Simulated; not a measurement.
**GaN: Y on a Ga site**

What does Y on a Ga site do to the electrons of GaN (F-43m host)? The defect is relaxed in a supercell and its densities are compared with the perfect crystal's.

Computed with an electronic-structure code (DFT PBE, scalar-relativistic, plane waves, PAW, unless a step's input says otherwise).

## (1) Starting point

The structure is cubic, space group F-43m (No. 216). The conventional cell has a = 4.507 Å, b = 4.507 Å, c = 4.507 Å, α = 90.00°, β = 90.00°, γ = 90.00°. Ga (site symmetry -43m) has 4 N at 1.95 Å in its first shell of neighbours. Around N (site symmetry -43m) lie 4 Ga at 1.95 Å.

Coordinates:

```xyz
54
Lattice="0.0000 6.7605 6.7605 6.7605 0.0000 6.7605 6.7605 6.7605 0.0000" Properties=species:S:1:pos:R:3 pbc="T T T"
Ga    0.0000    0.0000    0.0000
Ga    2.2535    2.2535    0.0000
Ga    4.5070    4.5070    0.0000
Ga    2.2535    0.0000    2.2535
Ga    4.5070    2.2535    2.2535
Ga    6.7605    4.5070    2.2535
Ga    4.5070    0.0000    4.5070
Ga    6.7605    2.2535    4.5070
Ga    9.0140    4.5070    4.5070
Ga    0.0000    2.2535    2.2535
Ga    2.2535    4.5070    2.2535
Ga    4.5070    6.7605    2.2535
Ga    2.2535    2.2535    4.5070
Ga    4.5070    4.5070    4.5070
Ga    6.7605    6.7605    4.5070
Ga    4.5070    2.2535    6.7605
Ga    6.7605    4.5070    6.7605
Ga    9.0140    6.7605    6.7605
Ga    0.0000    4.5070    4.5070
Ga    2.2535    6.7605    4.5070
Ga    4.5070    9.0140    4.5070
Ga    2.2535    4.5070    6.7605
Ga    4.5070    6.7605    6.7605
Ga    6.7605    9.0140    6.7605
Ga    4.5070    4.5070    9.0140
Ga    6.7605    6.7605    9.0140
Ga    9.0140    9.0140    9.0140
N     3.3803    3.3803    3.3803
N     5.6337    5.6337    3.3803
N     7.8873    7.8873    3.3803
N     5.6337    3.3803    5.6337
N     7.8872    5.6337    5.6337
N    10.1408    7.8873    5.6337
N     7.8873    3.3803    7.8873
N    10.1408    5.6337    7.8873
N    12.3943    7.8873    7.8873
N     3.3803    5.6337    5.6337
N     5.6337    7.8872    5.6337
N     7.8873   10.1408    5.6337
N     5.6337    5.6337    7.8872
N     7.8872    7.8872    7.8872
N    10.1408   10.1408    7.8872
N     7.8873    5.6337   10.1408
N    10.1408    7.8872   10.1408
N    12.3943   10.1408   10.1408
N     3.3803    7.8873    7.8873
N     5.6337   10.1408    7.8873
N     7.8873   12.3943    7.8873
N     5.6337    7.8873   10.1408
N     7.8872   10.1408   10.1408
N    10.1408   12.3943   10.1408
N     7.8873    7.8873   12.3943
N    10.1408   10.1408   12.3943
N    12.3943   12.3943   12.3943
```

The runs take a perfect supercell of 54 atoms; the defect goes to fractional position (0.000, 0.000, 0.000).

## (2) The perfect supercell

input.yaml reads:

```yaml
crystal:
  lattice:
    - [0.0, 6.760502, 6.760502]
    - [6.760502, 0.0, 6.760502]
    - [6.760502, 6.760502, 0.0]
  atoms:
    - { symbol: Ga, position: [0.0, 0.0, 0.0] }
    - { symbol: Ga, position: [0.0, 0.0, 0.333333] }
    - { symbol: Ga, position: [0.0, 0.0, 0.666667] }
    - { symbol: Ga, position: [0.0, 0.333333, 0.0] }
    - { symbol: Ga, position: [0.0, 0.333333, 0.333333] }
    - { symbol: Ga, position: [0.0, 0.333333, 0.666667] }
    - { symbol: Ga, position: [0.0, 0.666667, 0.0] }
    - { symbol: Ga, position: [0.0, 0.666667, 0.333333] }
    - { symbol: Ga, position: [0.0, 0.666667, 0.666667] }
    - { symbol: Ga, position: [0.333333, 0.0, 0.0] }
    - { symbol: Ga, position: [0.333333, 0.0, 0.333333] }
    - { symbol: Ga, position: [0.333333, 0.0, 0.666667] }
    - { symbol: Ga, position: [0.333333, 0.333333, 0.0] }
    - { symbol: Ga, position: [0.333333, 0.333333, 0.333333] }
    - { symbol: Ga, position: [0.333333, 0.333333, 0.666667] }
    - { symbol: Ga, position: [0.333333, 0.666667, 0.0] }
    - { symbol: Ga, position: [0.333333, 0.666667, 0.333333] }
    - { symbol: Ga, position: [0.333333, 0.666667, 0.666667] }
    - { symbol: Ga, position: [0.666667, 0.0, 0.0] }
    - { symbol: Ga, position: [0.666667, 0.0, 0.333333] }
    - { symbol: Ga, position: [0.666667, 0.0, 0.666667] }
    - { symbol: Ga, position: [0.666667, 0.333333, 0.0] }
    - { symbol: Ga, position: [0.666667, 0.333333, 0.333333] }
    - { symbol: Ga, position: [0.666667, 0.333333, 0.666667] }
    - { symbol: Ga, position: [0.666667, 0.666667, 0.0] }
    - { symbol: Ga, position: [0.666667, 0.666667, 0.333333] }
    - { symbol: Ga, position: [0.666667, 0.666667, 0.666667] }
    - { symbol: "N", position: [0.25, 0.25, 0.25] }
    - { symbol: "N", position: [0.25, 0.25, 0.583333] }
    - { symbol: "N", position: [0.25, 0.25, 0.916667] }
    - { symbol: "N", position: [0.25, 0.583333, 0.25] }
    - { symbol: "N", position: [0.25, 0.583333, 0.583333] }
    - { symbol: "N", position: [0.25, 0.583333, 0.916667] }
    - { symbol: "N", position: [0.25, 0.916667, 0.25] }
    - { symbol: "N", position: [0.25, 0.916667, 0.583333] }
    - { symbol: "N", position: [0.25, 0.916667, 0.916667] }
    - { symbol: "N", position: [0.583333, 0.25, 0.25] }
    - { symbol: "N", position: [0.583333, 0.25, 0.583333] }
    - { symbol: "N", position: [0.583333, 0.25, 0.916667] }
    - { symbol: "N", position: [0.583333, 0.583333, 0.25] }
    - { symbol: "N", position: [0.583333, 0.583333, 0.583333] }
    - { symbol: "N", position: [0.583333, 0.583333, 0.916667] }
    - { symbol: "N", position: [0.583333, 0.916667, 0.25] }
    - { symbol: "N", position: [0.583333, 0.916667, 0.583333] }
    - { symbol: "N", position: [0.583333, 0.916667, 0.916667] }
    - { symbol: "N", position: [0.916667, 0.25, 0.25] }
    - { symbol: "N", position: [0.916667, 0.25, 0.583333] }
    - { symbol: "N", position: [0.916667, 0.25, 0.916667] }
    - { symbol: "N", position: [0.916667, 0.583333, 0.25] }
    - { symbol: "N", position: [0.916667, 0.583333, 0.583333] }
    - { symbol: "N", position: [0.916667, 0.583333, 0.916667] }
    - { symbol: "N", position: [0.916667, 0.916667, 0.25] }
    - { symbol: "N", position: [0.916667, 0.916667, 0.583333] }
    - { symbol: "N", position: [0.916667, 0.916667, 0.916667] }
basis:
  ecutwfc: 420
  fft_grid_basis: typed
kpoints:
  mp_grid: { grid: [2, 2, 2] }
hamiltonian:
  xc: pbe
  pseudopotentials: { kind: paw }
scf:
  occupations: { method: gaussian, width: 0.05 }
output:
  forces: true
  stress: false
  eigenvalues: true
  bader: false
  write_density: true
  volumetric_format: npy
```

Started as:

```
$ dft run input.yaml --threads 8 --pin off --max-ram 16384MiB --backend cpu --events-out ev --progress --plain --runs-dir out
```

Output (excerpt; [...] marks lines left out):

```text
Warning: the atoms were moved onto the symmetric positions of the space group found under crystal.symmetry.tolerance 1.0e-5 (fractional; no operation is sought that the atoms, as they stand in a round, miss by more than twice it, and no atom is moved by as much as it), and the run uses [...]
Warning: RAYON_NUM_THREADS=8 ignored (pool sized by the plan → 8); use --threads N
[...]
Pseudopotentials: kind: paw
Pseudopotential: Ga, paw, valence charge 13, recommended cutoff 420 eV (normal), Ga.paw
Pseudopotential: N, paw, valence charge 5, recommended cutoff 420 eV (normal), N.paw
Functional definition: PBE
[...]
Crystal: 54 atoms, lattice volume = 617.969 Å³
Basis set: ecut = 420 eV, 12039 PW (Γ), exchange–correlation on 128×128×128 points (8 copies of the dense FFT grid, shifted against one another)
[...]
k-points: 3 of 8
[...]
SCF iter   1: F=—  HF=-112533.120438 eV  |F-HF|=—  |Δ(HF+E_count)|=         —  Δρ=6.25e-4  dr2=7.22e-4  ethr=1.77e-3  ⟨swp⟩=5.3  Hψ=2970  notcnv=0  defer=21
[...]
SCF iter   7: F=-112533.127522 eV  HF=-112533.127522 eV  |F-HF|=6.23e-9  |Δ(HF+E_count)|=   3.44e-7  Δρ=1.38e-6  dr2=1.01e-8  ethr=2.06e-11  ⟨swp⟩=9.3  Hψ=3063  notcnv=0
[...]
SCF converged after 7 iterations
Free energy (F): -112533.127522 eV
[...]
E sigma→0 (E₀):  -112533.127522 eV
Fermi energy:    10.513065 eV
[...]
--- Forces (eV/Å), atoms counted from 1 ---
  atom   1  Ga    -0.00000000     0.00000000    -0.00000000
  atom   2  Ga    -0.00000000     0.00000000    -0.00000000
  atom   3  Ga    -0.00000000     0.00000000    -0.00000000
  atom   4  Ga    -0.00000000     0.00000000    -0.00000000
  atom   5  Ga    -0.00000000     0.00000000    -0.00000000
  atom   6  Ga    -0.00000000    -0.00000000    -0.00000000
  atom   7  Ga    -0.00000000     0.00000000    -0.00000000
  atom   8  Ga    -0.00000000    -0.00000000    -0.00000000
[...]
--- Band table (eV) ---
[...]
```

Run time: 8.2 s. Hardware: 8 threads of Arm Neoverse N1, shared host; peak memory 2.8 GiB.

## (3) Relaxing the defect cell

Atoms within 3.2 Å of the site are nudged at random by about 0.03 Å, and the nearest get small starting moments, so that symmetry and spin can break.

input.yaml reads:

```yaml
crystal:
  lattice:
    - [0.0, 6.760502, 6.760502]
    - [6.760502, 0.0, 6.760502]
    - [6.760502, 6.760502, 0.0]
  atoms:
    - { symbol: "Y", position: [-0.0002460891, 0.0019912581, 0.0023583507], spin: 0.5 }
    - { symbol: Ga, position: [0.0064837646, -0.0046166515, 0.33483172] }
    - { symbol: Ga, position: [0.0066048871, -0.002003608, 0.6648513692] }
    - { symbol: Ga, position: [0.0050503946, 0.3345536437, -0.0031890383] }
    - { symbol: Ga, position: [0.0, 0.333333, 0.333333] }
    - { symbol: Ga, position: [0.002207927, 0.334246936, 0.6677589915] }
    - { symbol: Ga, position: [0.010751073, 0.6604583346, -0.004473666] }
    - { symbol: Ga, position: [0.0035230295, 0.6612251638, 0.335950998] }
    - { symbol: Ga, position: [0.0, 0.666667, 0.666667] }
    - { symbol: Ga, position: [0.3318200828, 0.0063553865, -0.0021789919] }
    - { symbol: Ga, position: [0.333333, 0.0, 0.333333] }
    - { symbol: Ga, position: [0.3272129168, 0.0041809709, 0.667346487] }
    - { symbol: Ga, position: [0.333333, 0.333333, 0.0] }
    - { symbol: Ga, position: [0.333333, 0.333333, 0.333333] }
    - { symbol: Ga, position: [0.333333, 0.333333, 0.666667] }
    - { symbol: Ga, position: [0.3329130771, 0.6658621455, -0.0008698877] }
    - { symbol: Ga, position: [0.333333, 0.666667, 0.333333] }
    - { symbol: Ga, position: [0.333333, 0.666667, 0.666667] }
    - { symbol: Ga, position: [0.6679454726, 0.0009964498, 0.0004295274] }
    - { symbol: Ga, position: [0.6680900235, -0.0049315808, 0.3418699026] }
    - { symbol: Ga, position: [0.666667, 0.0, 0.666667] }
    - { symbol: Ga, position: [0.6649497625, 0.3299126569, 0.0044811713] }
    - { symbol: Ga, position: [0.666667, 0.333333, 0.333333] }
    - { symbol: Ga, position: [0.666667, 0.333333, 0.666667] }
    - { symbol: Ga, position: [0.666667, 0.666667, 0.0] }
    - { symbol: Ga, position: [0.666667, 0.666667, 0.333333] }
    - { symbol: Ga, position: [0.666667, 0.666667, 0.666667] }
    - { symbol: "N", position: [0.25, 0.25, 0.25] }
    - { symbol: "N", position: [0.25, 0.25, 0.583333] }
    - { symbol: "N", position: [0.25, 0.25, 0.916667] }
    - { symbol: "N", position: [0.25, 0.583333, 0.25] }
    - { symbol: "N", position: [0.25, 0.583333, 0.583333] }
    - { symbol: "N", position: [0.25, 0.583333, 0.916667] }
    - { symbol: "N", position: [0.25, 0.916667, 0.25] }
    - { symbol: "N", position: [0.25, 0.916667, 0.583333] }
    - { symbol: "N", position: [0.2515219087, 0.920645722, 0.9099415118], spin: 0.5 }
    - { symbol: "N", position: [0.583333, 0.25, 0.25] }
    - { symbol: "N", position: [0.583333, 0.25, 0.583333] }
    - { symbol: "N", position: [0.583333, 0.25, 0.916667] }
    - { symbol: "N", position: [0.583333, 0.583333, 0.25] }
    - { symbol: "N", position: [0.583333, 0.583333, 0.583333] }
    - { symbol: "N", position: [0.583333, 0.583333, 0.916667] }
    - { symbol: "N", position: [0.583333, 0.916667, 0.25] }
    - { symbol: "N", position: [0.583333, 0.916667, 0.583333] }
    - { symbol: "N", position: [0.583333, 0.916667, 0.916667] }
    - { symbol: "N", position: [0.916667, 0.25, 0.25] }
    - { symbol: "N", position: [0.916667, 0.25, 0.583333] }
    - { symbol: "N", position: [0.920754594, 0.246403092, 0.9154457985], spin: 0.5 }
    - { symbol: "N", position: [0.916667, 0.583333, 0.25] }
    - { symbol: "N", position: [0.916667, 0.583333, 0.583333] }
    - { symbol: "N", position: [0.916667, 0.583333, 0.916667] }
    - { symbol: "N", position: [0.916608266, 0.9161143347, 0.2456129838], spin: 0.5 }
    - { symbol: "N", position: [0.916667, 0.916667, 0.583333] }
    - { symbol: "N", position: [0.9144458292, 0.9175839693, 0.9153752373], spin: 0.5 }
magnetization:
  spin_polarized: true
basis:
  ecutwfc: 420
  fft_grid_basis: typed
kpoints:
  mp_grid: { grid: [2, 2, 2] }
hamiltonian:
  xc: pbe
  pseudopotentials: { kind: paw }
scf:
  occupations: { method: gaussian, width: 0.05 }
output:
  forces: true
  stress: false
  eigenvalues: false
  bader: false
  write_density: false
  volumetric_format: npy
  populations: true
relax:
  adjacent_minimum: "off"
  max_steps: 30
  f_tol: 0.05
```

Started as:

```
$ dft run input.yaml --threads 8 --pin off --max-ram 16384MiB --backend cpu --events-out ev --progress --plain --runs-dir out
```

Output:

```text
settings of this run that can trade accuracy for cost: output.eigenvalues: false. Do not mix this run's numbers with those of runs without the same settings; the input reference describes each key
Warning: RAYON_NUM_THREADS=8 ignored (pool sized by the plan → 8); use --threads N
Engine: dft, aarch64-unknown-linux-gnu
[... 1 set-up line as earlier in the session ...]
Pseudopotential: Y, paw, valence charge 11, recommended cutoff 420 eV (normal), Y.paw
[... 3 set-up lines as earlier in the session ...]
  parameter kappa = 0.804
  parameter beta = 0.06672455060314922
  exchange = pbe_x(kappa = kappa, mu = beta*pi^2/3)
  correlation = pbe_c(beta = beta)
Crystal: 54 atoms, lattice volume = 617.969 Å³
Basis set: ecut = 420 eV, 12039 PW (Γ), exchange–correlation on 128×128×128 points (8 copies of the dense FFT grid, shifted against one another)
Bands: 298, of which v1, the nominal top of the filled ones, is band 242 counted from 1 (241 counted from 0)
Symmetry: 1 space group operations
Space group: P1 (ITA 1), of the structure as read, at distance tolerance 8.5e-5 Å
Magnetic group: BNS 1.1 (UNI 1), of the structure as read, at distance tolerance 8.5e-5 Å
k-points: 8
Non-local potential: Y, projectors of the file, l = 0: 3, l = 1: 2, l = 2: 2, l = 3: 1
Non-local potential: Ga, projectors of the file, l = 0: 2, l = 1: 2, l = 2: 3, l = 3: 1
Non-local potential: N, projectors of the file, l = 0: 2, l = 1: 2, l = 2: 1
PAW form: soft (Blöchl's): semilocal exchange-correlation on the pseudo side does not see the compensation charge
PAW one-centre angular grid: Y, 590 points (default); XC on 64 Gauss nodes
PAW one-centre angular grid: Ga, 590 points (default); XC on 64 Gauss nodes
PAW one-centre angular grid: N, 110 points (default); XC on 64 Gauss nodes
Initial density: superposition of atomic densities (chi_scale 0.1, normalization cell, long waves kept (reshape's long-wave potential 0.09 eV rms))
Starting moments: Σ|m| = 2.5 μB on 5 of 54 sites
Initial wavefunctions: pseudopotential atomic-orbital guess
Functional: x = pbe(κ = 0.804, μ = 0.2195149727645171), c = pbe(β = 0.06672455060314922)
SCF iter   1: F=—  HF=-112592.773196 eV  |F-HF|=—  |Δ(HF+E_count)|=         —  Δρ=5.27e-2 (↑5.01e-2 ↓5.27e-2)  dr2=6.55e1  dr2_m=4.10e-1  M=0.000 μB ∫|m|=0.611 μB  β_m=0.30  ethr=3.10e-3  ⟨swp⟩=5.8  Hψ=16464  notcnv=0  defer=77
Mixer restart at iter 1: flushing history
preconditioner: auto → Resta (q_TF=auto, 2.619 Å⁻¹)  ε∞=4.8  [insulator: Δε(μ)=1.238 eV  Ē_g=16.843 eV  σ=0.050 eV  W_gap=1.00  n_scr=168 (ndim 8)  ℏωp=32.8 eV  f_vac=0.000  D(μ)=0.00/eV (n_scr^D=0)  ε∞_Penn≈4.8]
spin=Collinear: Resta preconditioning applied to the charge; magnetization (m = ρ↑ − ρ↓) channel mixes plain (no charge-response kernel on spin).
SCF iter   2: F=—  HF=-112589.555379 eV  |F-HF|=—  |Δ(HF+E_count)|=    3.22e0  Δρ=3.22e-2 (↑2.89e-2 ↓3.22e-2)  dr2=2.27e1  dr2_m=2.32e-1  M=0.000 μB ∫|m|=0.457 μB  β_m=0.48  ethr=3.10e-3  ⟨swp⟩=2.1  Hψ=6651  notcnv=0  defer=812
SCF iter   3: F=—  HF=-112595.631901 eV  |F-HF|=—  |Δ(HF+E_count)|=    6.08e0  Δρ=1.21e-2 (↑1.05e-2 ↓1.21e-2)  dr2=3.37e0  dr2_m=3.60e-2  M=0.000 μB ∫|m|=0.206 μB  β_m=0.70  ethr=3.10e-3  ⟨swp⟩=2.8  Hψ=8728  notcnv=0  defer=812
SCF iter   4: F=—  HF=-112596.075916 eV  |F-HF|=—  |Δ(HF+E_count)|=   4.44e-1  Δρ=2.78e-3 (↑2.78e-3 ↓2.56e-3)  dr2=1.59e-1  dr2_m=2.89e-4  M=0.000 μB ∫|m|=0.039 μB  β_m=0.83  ethr=6.97e-4  ⟨swp⟩=3.0  Hψ=9573  notcnv=0  defer=770
SCF iter   5: F=—  HF=-112596.232683 eV  |F-HF|=—  |Δ(HF+E_count)|=         —  Δρ=1.69e-3 (↑1.69e-3 ↓1.66e-3)  dr2=4.46e-2  dr2_m=3.10e-5  M=0.000 μB ∫|m|=0.011 μB  β_m=0.83  ethr=3.28e-5  ⟨swp⟩=2.0  Hψ=8750  notcnv=0  defer=770
Mixer restart at iter 5: flushing history
[... 122 lines left out ...]
    - { symbol: Ga, position: [0.6673984084608582, 0.6666377131284131, 0.6667668534904123] }
    - { symbol: N, position: [0.25055551978278134, 0.24981996679130367, 0.24990338193006167] }
    - { symbol: N, position: [0.2504034224900171, 0.24964884465635662, 0.583289180984877] }
    - { symbol: N, position: [0.2504010679289359, 0.24964411201546288, 0.9168548093279499] }
    - { symbol: N, position: [0.25041344121692677, 0.5831717569252002, 0.24975889093885584] }
    - { symbol: N, position: [0.2503585589121825, 0.5832135092468764, 0.5833119765319386] }
    - { symbol: N, position: [0.25041824705714744, 0.5831722589049981, 0.9168464259297084] }
    - { symbol: N, position: [0.25040627155851847, 0.9167550865082943, 0.24975278524239553] }
    - { symbol: N, position: [0.25040860684623867, 0.916757337666105, 0.5832745524010825] }
    - { symbol: N, position: [0.27624426244170264, 0.9078925474723009, 0.9080308994190076] }
    - { symbol: N, position: [0.5839325739952302, 0.24964022859764712, 0.2497682601942816] }
    - { symbol: N, position: [0.583950829468008, 0.2496074798229671, 0.5833203737122976] }
    - { symbol: N, position: [0.5839344713037598, 0.24964541099500087, 0.9168530244441533] }
    - { symbol: N, position: [0.5839590997384045, 0.583202120855276, 0.24972903292028137] }
    - { symbol: N, position: [0.5839615225452004, 0.5832101947236359, 0.5833066655849705] }
    - { symbol: N, position: [0.58446324788072, 0.5836281243833171, 0.9160552276324961] }
    - { symbol: N, position: [0.5839378896145704, 0.9167538635941179, 0.2497569040238946] }
    - { symbol: N, position: [0.5844455785047333, 0.9159254053215382, 0.5837814761418659] }
    - { symbol: N, position: [0.5844378953439814, 0.9159298566783965, 0.9160605592870807] }
    - { symbol: N, position: [0.9174960793706896, 0.24964440331733828, 0.2497613131740143] }
    - { symbol: N, position: [0.9174965331842326, 0.24965438076672175, 0.5832760700527853] }
    - { symbol: N, position: [0.9086968587469006, 0.2753892193938794, 0.9080506027487271] }
    - { symbol: N, position: [0.9175036881657668, 0.5831797227907283, 0.2497521602402435] }
    - { symbol: N, position: [0.9166929148672078, 0.5836558576584414, 0.583799882635022] }
    - { symbol: N, position: [0.9167005501511741, 0.5836405850418535, 0.9160535704111743] }
    - { symbol: N, position: [0.9086752322947291, 0.9078925546927843, 0.27560589127180735] }
    - { symbol: N, position: [0.9166913700827032, 0.9159377545213964, 0.5837811521241091] }
    - { symbol: N, position: [0.908688078420829, 0.9078922002992739, 0.9080258455142701] }
--- Löwdin populations: 54 sites ---
  site symbol       q [e]    m [muB]
     0      Y     10.0469    -0.0000
     1     Ga     12.2548    -0.0000
     2     Ga     12.2548    -0.0000
     3     Ga     12.2547    -0.0000
     4     Ga     12.2443     0.0000
     5     Ga     12.2547    -0.0000
     6     Ga     12.2548    -0.0000
     7     Ga     12.2548    -0.0000
     8     Ga     12.2264    -0.0000
     9     Ga     12.2548    -0.0000
    10     Ga     12.2443     0.0000
    11     Ga     12.2548    -0.0000
    12     Ga     12.2443     0.0000
    13     Ga     12.2443     0.0000
    14     Ga     12.2416     0.0000
    15     Ga     12.2548    -0.0000
    16     Ga     12.2416     0.0000
    17     Ga     12.2416     0.0000
    18     Ga     12.2548    -0.0000
    19     Ga     12.2548    -0.0000
    20     Ga     12.2264    -0.0000
    21     Ga     12.2547    -0.0000
    22     Ga     12.2416    -0.0000
    23     Ga     12.2416     0.0000
    24     Ga     12.2264    -0.0000
    25     Ga     12.2416     0.0000
    26     Ga     12.2264    -0.0000
    27      N      5.7230     0.0000
    28      N      5.7246    -0.0000
    29      N      5.7246    -0.0000
    30      N      5.7246    -0.0000
    31      N      5.7234     0.0000
    32      N      5.7246    -0.0000
    33      N      5.7246    -0.0000
    34      N      5.7246    -0.0000
    35      N      5.7312     0.0000
    36      N      5.7246     0.0000
    37      N      5.7234     0.0000
    38      N      5.7246     0.0000
    39      N      5.7234     0.0000
    40      N      5.7234     0.0000
    41      N      5.7262    -0.0000
    42      N      5.7246     0.0000
    43      N      5.7262    -0.0000
    44      N      5.7262    -0.0000
    45      N      5.7246    -0.0000
    46      N      5.7246    -0.0000
    47      N      5.7312     0.0000
    48      N      5.7246    -0.0000
    49      N      5.7262     0.0000
    50      N      5.7262    -0.0000
    51      N      5.7312     0.0000
    52      N      5.7262    -0.0000
    53      N      5.7312     0.0000
  spilling = 0.002005 (of n_electrons = 484.000000)
settings of this run that can trade accuracy for cost: output.eigenvalues: false. Do not mix this run's numbers with those of runs without the same settings; the input reference describes each key
```

Run time: 5.3 min. Hardware: 8 threads of Arm Neoverse N1, shared host; peak memory 7.2 GiB.

| step | energy from step 1 (eV) | largest force component (eV/Å) |
| --- | --- | --- |
| 1 | 0.000 | 4.913 |
| 2 | -2.610 | 1.044 |
| 3 | -2.826 | 0.261 |
| 4 | -2.844 | 0.010 |
| 5 | -2.844 | 0.010 |

[end of part 1 of 3]
